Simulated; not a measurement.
**KNaICl: a line through a two-coordinate scan**

Aim: follow the energy of KNaICl (P4/mmm, No. 123; 4 atoms in the cell) along one coordinate, volume per atom, with the other held at c/a of the conventional cell = 1.545.

Program: an electronic-structure code. Level of theory: DFT LDA, scalar-relativistic, plane waves, PAW. These are calculated values, not measurements.

16 further runs of the same task are left out: 16 set aside as unsound or not needed.

## 1. The system as given

It takes space group P4/mmm (No. 123, tetragonal). The conventional cell has a = 4.320 Å, b = 4.320 Å, c = 6.499 Å, α = 90.00°, β = 90.00°, γ = 90.00°. K (site symmetry 4/mmm) is surrounded by 4 Cl at 3.06 Å and 2 I at 3.25 Å. Na (site symmetry 4/mmm) has 4 I at 3.06 Å and 2 Cl at 3.25 Å as nearest neighbours. I (site symmetry 4/mmm) is surrounded by 4 Na at 3.06 Å and 2 K at 3.25 Å. Cl (site symmetry 4/mmm) is surrounded by 4 K at 3.06 Å and 2 Na at 3.25 Å.

Coordinates:

```cif
data_structure
_symmetry_space_group_name_H-M 'P 1'
_symmetry_Int_Tables_number 1
_cell_length_a 4.3204
_cell_length_b 4.3204
_cell_length_c 6.4994
_cell_angle_alpha 90.000
_cell_angle_beta 90.000
_cell_angle_gamma 90.000
_cell_volume 121.32
loop_
_atom_site_label
_atom_site_type_symbol
_atom_site_fract_x
_atom_site_fract_y
_atom_site_fract_z
_atom_site_occupancy
K1 K 0.50000 0.50000 0.50000 1
Na1 Na 0.00000 0.00000 0.00000 1
I1 I 0.50000 0.50000 0.00000 1
Cl1 Cl 0.00000 0.00000 0.50000 1
```

It goes back to an entry of the Materials Project, which need not be the stable form.

This cell was relaxed beforehand with the same method: volume 30.33 Å³/atom, gap on the mesh 4.00 eV.

## 2. What is varied

The energy is mapped over volume and the cell's shape.

First coordinate, volume per atom: 7 values from 25.48 to 35.18 Å³. Second coordinate, c/a of the conventional cell: 7 values from 1.388 to 1.630.

Nothing else is relaxed (symmetry fixes all fractional coordinates). Energies count from the relaxed crystal. Points are written as (first, second).

## 3. The run at (25.48 Å³, 1.545)

Input file input.yaml:

```yaml
crystal:
  lattice:
    - [4.0403336321, 0.0, 0.0]
    - [0.0, 4.0403336321, 0.0]
    - [0.0, 0.0, 6.242719495]
  atoms:
    - { symbol: K, position: [0.5, 0.5, 0.5] }
    - { symbol: Na, position: [0.0, 0.0, 0.0] }
    - { symbol: I, position: [0.5, 0.5, 0.0] }
    - { symbol: Cl, position: [0.0, 0.0, 0.5] }
basis:
  ecutwfc: 520.0
kpoints:
  mp_grid: { grid: [6, 6, 4] }
hamiltonian:
  xc: lda
  pseudopotentials: { kind: paw }
scf:
  occupations: { method: gaussian, width: 0.05 }
output:
  forces: true
  stress: true
  eigenvalues: true
```

Run with:

```bash
$ dft run input.yaml --threads 1 --pin off --max-ram 2048MiB --backend cpu --events-out ev --progress --plain --runs-dir out
```

The program printed, shortened:

```text
Warning: RAYON_NUM_THREADS=1 ignored (pool sized by the plan → 1); use --threads N
[...]
Pseudopotentials: kind: paw
Pseudopotential: K, paw, valence charge 9, recommended cutoff 420 eV (normal), K.paw
Pseudopotential: Na, paw, valence charge 9, recommended cutoff 420 eV (normal), Na.paw
Pseudopotential: I, paw, valence charge 17, recommended cutoff 420 eV (normal), I.paw
Pseudopotential: Cl, paw, valence charge 7, recommended cutoff 420 eV (normal), Cl.paw
Functional definition: SPW92
[...]
Crystal: 4 atoms, lattice volume = 101.908 Å³
Basis set: ecut = 520 eV, 2767 PW (Γ)
Bands: 26, of which v1, the nominal top of the filled ones, is band 21 counted from 1 (20 counted from 0)
Symmetry: 16 space group operations
Space group: P4/mmm (ITA 123), of the structure as read, at distance tolerance 4.7e-5 Å
k-points: 30 of 144
[...]
SCF iter   1: F=—  HF=-11368.810583 eV  |F-HF|=—  |Δ(HF+E_count)|=         —  Δρ=7.06e-3  dr2=3.51e-2  ethr=1.77e-3  ⟨swp⟩=8.3  Hψ=4300  notcnv=0
[...]
SCF iter   6: F=-11368.795772 eV  HF=-11368.795772 eV  |F-HF|=9.55e-9  |Δ(HF+E_count)|=   7.30e-7  Δρ=5.40e-6  dr2=2.71e-8  ethr=2.38e-10  ⟨swp⟩=7.7  Hψ=3743  notcnv=0
[...]
SCF converged after 6 iterations
Free energy (F): -11368.795772 eV
[...]
E sigma→0 (E₀):  -11368.795772 eV
Fermi energy:    6.436390 eV
[...]
--- Forces (eV/Å), atoms counted from 1 ---
  atom   1  K      0.00000000    -0.00000000    -0.00000000
  atom   2  Na    -0.00000000     0.00000000     0.00000000
  atom   3  I     -0.00000000    -0.00000000    -0.00000000
  atom   4  Cl     0.00000000     0.00000000     0.00000000
[...]
--- Stress (GPa, compression-positive) ---
        7.109885       0.000000      -0.000000
        0.000000       7.109885       0.000000
       -0.000000       0.000000       3.369648
  P = ⅓ Tr σ = 5.8631 GPa (58.631 kbar)
--- Band table (eV; the first three rows and the last of 30) ---
  k-point 0: bands = ["-45.3265", "-38.8846", "-38.8753", "-38.8591", "-38.8558", "-38.8558", "-22.9518", "-17.8619", "-17.8619", "-17.8244", "-8.7830", "-7.2049", "-6.9114", "-6.6907", "-6.6907", "2.1127", "3.3800", "3.3800", "3.9671", "4.1100", "4.1100", "8.7034", "9.4407", "10.8452", "11.4955"]
[...]
```

Run time: 11 s. Hardware: 1 thread of Arm Neoverse N1, shared host; peak memory 0.39 GiB.

On the map this point reads 79 meV/atom.

## 4. Point (27.09 Å³, 1.545)

Edit input.yaml of step 3 so:

```diff
@@ -2,5 +2,5 @@
   lattice:
-    - [4.0403336321, 0.0, 0.0]
-    - [0.0, 4.0403336321, 0.0]
-    - [0.0, 0.0, 6.242719495]
+    - [4.1241158015, 0.0, 0.0]
+    - [0.0, 4.1241158015, 0.0]
+    - [0.0, 0.0, 6.3721713249]
   atoms:
```

Run with:

```bash
$ dft run input.yaml --threads 1 --pin off --max-ram 2048MiB --backend cpu --events-out ev --progress --plain --runs-dir out
```

The program printed, shortened:

```text
Warning: RAYON_NUM_THREADS=1 ignored (pool sized by the plan → 1); use --threads N
[...]
[... 6 set-up lines as earlier in the session ...]
[...]
Crystal: 4 atoms, lattice volume = 108.380 Å³
Basis set: ecut = 520 eV, 2887 PW (Γ)
Bands: 26, of which v1, the nominal top of the filled ones, is band 21 counted from 1 (20 counted from 0)
[... 1 set-up line as earlier in the session ...]
Space group: P4/mmm (ITA 123), of the structure as read, at distance tolerance 4.8e-5 Å
k-points: 30 of 144
[...]
SCF iter   1: F=—  HF=-11368.993113 eV  |F-HF|=—  |Δ(HF+E_count)|=         —  Δρ=6.75e-3  dr2=3.47e-2  ethr=1.77e-3  ⟨swp⟩=8.4  Hψ=4196  notcnv=0
[...]
SCF iter   6: F=-11368.978613 eV  HF=-11368.978613 eV  |F-HF|=2.60e-9  |Δ(HF+E_count)|=   1.02e-6  Δρ=6.14e-6  dr2=3.81e-8  ethr=2.38e-10  ⟨swp⟩=7.9  Hψ=3656  notcnv=0
[...]
SCF converged after 6 iterations
Free energy (F): -11368.978613 eV
[...]
E sigma→0 (E₀):  -11368.978613 eV
Fermi energy:    5.669879 eV
[...]
--- Forces (eV/Å), atoms counted from 1 ---
  atom   1  K      0.00000000    -0.00000000    -0.00000000
  atom   2  Na    -0.00000000     0.00000000     0.00000000
  atom   3  I     -0.00000000    -0.00000000    -0.00000000
  atom   4  Cl     0.00000000     0.00000000     0.00000000
[...]
--- Stress (GPa, compression-positive) ---
        4.189431       0.000000      -0.000000
        0.000000       4.189431       0.000000
       -0.000000       0.000000       1.595592
  P = ⅓ Tr σ = 3.3248 GPa (33.248 kbar)
--- Band table (eV; the first three rows and the last of 30) ---
[... band rows left out ...]
[...]
```

Run time: 11 s. Hardware: 1 thread of Arm Neoverse N1, shared host; peak memory 0.4 GiB.

That is 33 meV/atom from the zero.

## 5. Changing settings: ecutwfc 33.1 Ry, ecutrho_ratio 4

Edit input.yaml of step 4 so:

```diff
@@ -11,3 +11,4 @@
 basis:
-  ecutwfc: 520.0
+  ecutwfc: "33.1 Ry"
+  ecutrho_ratio: 4
 kpoints:
@@ -21,3 +22,3 @@
   forces: true
+  eigenvalues: true
   stress: true
-  eigenvalues: true
```

Run with:

```bash
$ dft run input.yaml --threads 1 --pin off --max-ram 2048MiB --backend cpu --events-out ev --progress --plain --runs-dir out
```

The program printed, shortened:

```text
Warning: RAYON_NUM_THREADS=1 ignored (pool sized by the plan → 1); use --threads N
[...]
[... 6 set-up lines as earlier in the session ...]
[...]
Crystal: 4 atoms, lattice volume = 108.380 Å³
Basis set: ecut = 450.3484423711014 eV, 2311 PW (Γ)
Bands: 26, of which v1, the nominal top of the filled ones, is band 21 counted from 1 (20 counted from 0)
[... 2 set-up lines as earlier in the session ...]
k-points: 30 of 144
[...]
SCF iter   1: F=—  HF=-11368.992202 eV  |F-HF|=—  |Δ(HF+E_count)|=         —  Δρ=6.68e-3  dr2=3.41e-2  ethr=1.77e-3  ⟨swp⟩=8.3  Hψ=4192  notcnv=0
[...]
SCF iter   6: F=-11368.977494 eV  HF=-11368.977494 eV  |F-HF|=3.22e-9  |Δ(HF+E_count)|=   1.09e-6  Δρ=6.44e-6  dr2=4.22e-8  ethr=2.38e-10  ⟨swp⟩=7.8  Hψ=3509  notcnv=0
[...]
SCF converged after 6 iterations
Free energy (F): -11368.977494 eV
[...]
E sigma→0 (E₀):  -11368.977494 eV
Fermi energy:    5.669890 eV
[...]
--- Forces (eV/Å), atoms counted from 1 ---
  atom   1  K      0.00000000    -0.00000000    -0.00000000
  atom   2  Na    -0.00000000     0.00000000     0.00000000
  atom   3  I     -0.00000000    -0.00000000    -0.00000000
  atom   4  Cl     0.00000000     0.00000000     0.00000000
[...]
--- Stress (GPa, compression-positive) ---
        4.189757       0.000000      -0.000000
        0.000000       4.189757       0.000000
       -0.000000       0.000000       1.595730
  P = ⅓ Tr σ = 3.3251 GPa (33.251 kbar)
--- Band table (eV; the first three rows and the last of 30) ---
[... band rows left out ...]
[...]
```

Run time: 10 s. Hardware: 1 thread of Arm Neoverse N1, shared host; peak memory 0.38 GiB.

| run | ending | energy change | pressure (GPa) | gap (eV) | force (eV/Å) | cycles | time |
| --- | --- | --- | --- | --- | --- | --- | --- |
| step 4 | converged | 0 | 3.3 | 4.33 | 0.00 | 6 | 11 s |
| variant | converged | +0.3 meV/atom | 3.3 | 4.33 | 0.00 | 6 | 10 s |

Changing the cutoff leaves the energy as it was (+0.3 meV/atom).

## 6. Point (28.71 Å³, 1.545)

Edit input.yaml of step 4 so:

```diff
@@ -2,5 +2,5 @@
   lattice:
-    - [4.1241158015, 0.0, 0.0]
-    - [0.0, 4.1241158015, 0.0]
-    - [0.0, 0.0, 6.3721713249]
+    - [4.2045767201, 0.0, 0.0]
+    - [0.0, 4.2045767201, 0.0]
+    - [0.0, 0.0, 6.4964914902]
   atoms:
```

Run with:

```bash
$ dft run input.yaml --threads 1 --pin off --max-ram 2048MiB --backend cpu --events-out ev --progress --plain --runs-dir out
```

The program printed, shortened:

```text
Warning: RAYON_NUM_THREADS=1 ignored (pool sized by the plan → 1); use --threads N
[...]
[... 6 set-up lines as earlier in the session ...]
[...]
Crystal: 4 atoms, lattice volume = 114.848 Å³
Basis set: ecut = 520 eV, 3105 PW (Γ)
Bands: 26, of which v1, the nominal top of the filled ones, is band 21 counted from 1 (20 counted from 0)
[... 1 set-up line as earlier in the session ...]
Space group: P4/mmm (ITA 123), of the structure as read, at distance tolerance 4.9e-5 Å
k-points: 30 of 144
[...]
SCF iter   1: F=—  HF=-11369.088042 eV  |F-HF|=—  |Δ(HF+E_count)|=         —  Δρ=6.48e-3  dr2=3.42e-2  ethr=1.77e-3  ⟨swp⟩=8.5  Hψ=4264  notcnv=0
[...]
SCF iter   6: F=-11369.073599 eV  HF=-11369.073599 eV  |F-HF|=1.21e-9  |Δ(HF+E_count)|=   1.22e-6  Δρ=6.33e-6  dr2=4.61e-8  ethr=2.38e-10  ⟨swp⟩=5.3  Hψ=3751  notcnv=0
[...]
SCF converged after 6 iterations
Free energy (F): -11369.073599 eV
[...]
E sigma→0 (E₀):  -11369.073599 eV
Fermi energy:    4.999648 eV
[...]
--- Forces (eV/Å), atoms counted from 1 ---
  atom   1  K      0.00000000    -0.00000000     0.00000000
  atom   2  Na    -0.00000000    -0.00000000     0.00000000
  atom   3  I      0.00000000    -0.00000000     0.00000000
  atom   4  Cl    -0.00000000     0.00000000     0.00000000
[...]
--- Stress (GPa, compression-positive) ---
        2.055162       0.000000       0.000000
        0.000000       2.055162       0.000000
        0.000000       0.000000       0.322952
  P = ⅓ Tr σ = 1.4778 GPa (14.778 kbar)
--- Band table (eV; the first three rows and the last of 30) ---
[... band rows left out ...]
[...]
```

It took 13 s on 1 thread of Arm Neoverse N1, shared host; peak memory 0.4 GiB.

That is 10 meV/atom from the zero.

## 7. The run at (30.33 Å³, 1.545)

Edit input.yaml of step 6 so:

```diff
@@ -2,5 +2,5 @@
   lattice:
-    - [4.2045767201, 0.0, 0.0]
-    - [0.0, 4.2045767201, 0.0]
-    - [0.0, 0.0, 6.4964914902]
+    - [4.282117703, 0.0, 0.0]
+    - [0.0, 4.282117703, 0.0]
+    - [0.0, 0.0, 6.6163000629]
   atoms:
```

Run with:

```bash
$ dft run input.yaml --threads 1 --pin off --max-ram 2048MiB --backend cpu --events-out ev --progress --plain --runs-dir out
```

The program printed, shortened:

```text
[...]
SCF converged after 6 iterations
Free energy (F): -11369.104586 eV
[...]
E sigma→0 (E₀):  -11369.104586 eV
Fermi energy:    4.409185 eV
[...]
--- Forces (eV/Å), atoms counted from 1 ---
  atom   1  K      0.00000000    -0.00000000    -0.00000000
  atom   2  Na    -0.00000000     0.00000000     0.00000000
  atom   3  I     -0.00000000    -0.00000000    -0.00000000
  atom   4  Cl     0.00000000     0.00000000     0.00000000
[...]
--- Stress (GPa, compression-positive) ---
        0.486055       0.000000      -0.000000
        0.000000       0.486055       0.000000
       -0.000000       0.000000      -0.591999
  P = ⅓ Tr σ = 0.1267 GPa (1.267 kbar)
--- Band table (eV; the first three rows and the last of 30) ---
  k-point 0: bands = ["-47.1722", "-40.4857", "-40.4796", "-40.4604", "-40.4604", "-40.4597", "-24.8280", "-19.6856", "-19.6856", "-19.6694", "-10.0855", "-8.6682", "-8.5552", "-8.5218", "-8.5218", "0.8566", "1.8250", "1.8250", "2.2847", "2.3530", "2.3530", "6.4081", "8.1002", "8.6423", "9.8904"]
[...]
```

Wall time 12 s (1 thread of Arm Neoverse N1, shared host); peak memory 0.41 GiB.

That is 1.8 meV/atom from the zero.

## 8. The run at (31.95 Å³, 1.545)

Edit input.yaml of step 7 so:

```diff
@@ -2,5 +2,5 @@
   lattice:
-    - [4.282117703, 0.0, 0.0]
-    - [0.0, 4.282117703, 0.0]
-    - [0.0, 0.0, 6.6163000629]
+    - [4.3569478145, 0.0, 0.0]
+    - [0.0, 4.3569478145, 0.0]
+    - [0.0, 0.0, 6.7319200682]
   atoms:
```

Run with:

```bash
$ dft run input.yaml --threads 1 --pin off --max-ram 2048MiB --backend cpu --events-out ev --progress --plain --runs-dir out
```

The program printed, shortened:

```text
[...]
SCF converged after 6 iterations
Free energy (F): -11369.088693 eV
[...]
E sigma→0 (E₀):  -11369.088693 eV
Fermi energy:    3.886463 eV
[...]
--- Forces (eV/Å), atoms counted from 1 ---
  atom   1  K      0.00000000    -0.00000000     0.00000000
  atom   2  Na    -0.00000000     0.00000000     0.00000000
  atom   3  I      0.00000000     0.00000000     0.00000000
  atom   4  Cl    -0.00000000     0.00000000     0.00000000
[...]
--- Stress (GPa, compression-positive) ---
       -0.669338       0.000000       0.000000
        0.000000      -0.669338       0.000000
        0.000000       0.000000      -1.247538
  P = ⅓ Tr σ = -0.8621 GPa (-8.621 kbar)
--- Band table (eV; the first three rows and the last of 30) ---
  k-point 0: bands = ["-47.6850", "-40.9017", "-40.8963", "-40.8772", "-40.8772", "-40.8757", "-25.3443", "-20.1932", "-20.1932", "-20.1817", "-10.4256", "-9.1583", "-9.0276", "-9.0276", "-8.9113", "0.5357", "1.4273", "1.4273", "1.8524", "1.9003", "1.9003", "5.8184", "7.7375", "8.0563", "9.4589"]
[...]
```

Wall time 13 s (1 thread of Arm Neoverse N1, shared host); peak memory 0.42 GiB.

On the map this point reads 6 meV/atom.

## 9. Grid point (33.56 Å³, 1.545)

Edit input.yaml of step 8 so:

```diff
@@ -2,5 +2,5 @@
   lattice:
-    - [4.3569478145, 0.0, 0.0]
-    - [0.0, 4.3569478145, 0.0]
-    - [0.0, 0.0, 6.7319200682]
+    - [4.4292481941, 0.0, 0.0]
+    - [0.0, 4.4292481941, 0.0]
+    - [0.0, 0.0, 6.8436313847]
   atoms:
```

Run with:

```bash
$ dft run input.yaml --threads 1 --pin off --max-ram 2048MiB --backend cpu --events-out ev --progress --plain --runs-dir out
```

The program printed, shortened:

```text
Warning: RAYON_NUM_THREADS=1 ignored (pool sized by the plan → 1); use --threads N
[...]
[... 6 set-up lines as earlier in the session ...]
[...]
Crystal: 4 atoms, lattice volume = 134.260 Å³
Basis set: ecut = 520 eV, 3621 PW (Γ)
Bands: 26, of which v1, the nominal top of the filled ones, is band 21 counted from 1 (20 counted from 0)
[... 1 set-up line as earlier in the session ...]
Space group: P4/mmm (ITA 123), of the structure as read, at distance tolerance 5.1e-5 Å
k-points: 30 of 144
[...]
SCF iter   1: F=—  HF=-11369.052940 eV  |F-HF|=—  |Δ(HF+E_count)|=         —  Δρ=5.78e-3  dr2=3.36e-2  ethr=1.77e-3  ⟨swp⟩=8.3  Hψ=4196  notcnv=0
[...]
SCF iter   7: F=-11369.038548 eV  HF=-11369.038548 eV  |F-HF|=4.00e-10  |Δ(HF+E_count)|=   9.97e-9  Δρ=2.52e-6  dr2=1.15e-8  ethr=2.38e-10  ⟨swp⟩=5.9  Hψ=3180  notcnv=0
[...]
SCF converged after 7 iterations
Free energy (F): -11369.038548 eV
[...]
E sigma→0 (E₀):  -11369.038548 eV
Fermi energy:    3.421541 eV
[...]
--- Forces (eV/Å), atoms counted from 1 ---
  atom   1  K      0.00000000    -0.00000000    -0.00000000
  atom   2  Na    -0.00000000     0.00000000     0.00000000
  atom   3  I      0.00000000    -0.00000000    -0.00000000
  atom   4  Cl     0.00000000     0.00000000     0.00000000
[...]
--- Stress (GPa, compression-positive) ---
       -1.519410       0.000000      -0.000000
        0.000000      -1.519410       0.000000
       -0.000000       0.000000      -1.713730
  P = ⅓ Tr σ = -1.5842 GPa (-15.842 kbar)
--- Band table (eV; the first three rows and the last of 30) ---
[... band rows left out ...]
[...]
```

Run time: 14 s. Hardware: 1 thread of Arm Neoverse N1, shared host; peak memory 0.43 GiB.

Energy on the map's scale: 18 meV/atom.

## 10. Point (35.18 Å³, 1.545)

Edit input.yaml of step 9 so:

```diff
@@ -2,5 +2,5 @@
   lattice:
-    - [4.4292481941, 0.0, 0.0]
-    - [0.0, 4.4292481941, 0.0]
-    - [0.0, 0.0, 6.8436313847]
+    - [4.4993048772, 0.0, 0.0]
+    - [0.0, 4.4993048772, 0.0]
+    - [0.0, 0.0, 6.9518759658]
   atoms:
```

Run with:

```bash
$ dft run input.yaml --threads 1 --pin off --max-ram 2048MiB --backend cpu --events-out ev --progress --plain --runs-dir out
```

The program printed, shortened:

```text
[...]
SCF converged after 6 iterations
Free energy (F): -11368.963381 eV
[...]
E sigma→0 (E₀):  -11368.963381 eV
Fermi energy:    3.005482 eV
[...]
--- Forces (eV/Å), atoms counted from 1 ---
  atom   1  K      0.00000000     0.00000000     0.00000000
  atom   2  Na    -0.00000000    -0.00000000     0.00000000
  atom   3  I      0.00000000     0.00000000     0.00000000
  atom   4  Cl    -0.00000000     0.00000000     0.00000000
[...]
--- Stress (GPa, compression-positive) ---
       -2.142995       0.000000       0.000000
        0.000000      -2.142995       0.000000
        0.000000       0.000000      -2.041248
  P = ⅓ Tr σ = -2.1091 GPa (-21.091 kbar)
--- Band table (eV; the first three rows and the last of 30) ---
  k-point 0: bands = ["-48.5939", "-41.6049", "-41.6008", "-41.5816", "-41.5816", "-41.5789", "-26.2539", "-21.0938", "-21.0938", "-21.0894", "-11.0035", "-10.0281", "-9.9207", "-9.9207", "-9.5197", "-0.0035", "0.7590", "0.7590", "1.1252", "1.1383", "1.1383", "4.8268", "7.0483", "7.1059", "8.7091"]
[...]
```

Run time: 14 s. Hardware: 1 thread of Arm Neoverse N1, shared host; peak memory 0.44 GiB.

On the map this point reads 37 meV/atom.

## 11. What came out

| volume per atom (Å³) | step | energy (meV/atom) | slope (meV/atom per Å³) | pressure (GPa) | band gap on the k-mesh (eV) |
| --- | --- | --- | --- | --- | --- |
| 25.48 | 3 | 79 | −36.6 | 5.9 | 4.53 |
| 27.09 | 4 | 33 | −20.8 | 3.3 | 4.33 |
| 28.71 | 6 | 10 | −9.2 | 1.5 | 4.15 |
| 30.33 | 7 | 1.8 | −0.8 | 0.1 | 4.00 |
| 31.95 | 8 | 6 | 5.4 | −0.9 | 3.86 |
| 33.56 | 9 | 18 | 9.9 | −1.6 | 3.75 |
| 35.18 | 10 | 37 | 13.2 | −2.1 | 3.64 |

Energies count from the relaxed crystal. Slopes come from the forces (and the stress, where the cell changes), not from differences of energies.

| run | outcome |
| --- | --- |
| step 5, run with ecutwfc 33.1 Ry, ecutrho_ratio 4 (against step 4) | +0.3 meV/atom |

What this shows: The lowest point of the line is at 30.33 Å³, 1.8 meV/atom from the zero. Energies and slopes round the minimum, fitted together, put the minimum at 30.508 Å³, with a curvature of about 4.3 meV/atom per (Å³)². V·d²E/dV² there is about 21 GPa, a bulk modulus under this line's constraint. The well is lopsided: two grid steps out, the energy rises by 31 meV/atom towards smaller values and 17 meV/atom towards larger ones. The highest point computed, at 25.48 Å³, lies 77 meV/atom above the lowest. This is one cut through a surface in two coordinates; the map's lowest point lies off it. Spin-orbit coupling is left out, which matters for the bands of I.

These are semilocal Kohn-Sham gaps, which aren't the measured quantity. Such gaps usually fall short of the measured ones; spin-orbit coupling, left out here, narrows gaps with I, so the two errors partly cancel.
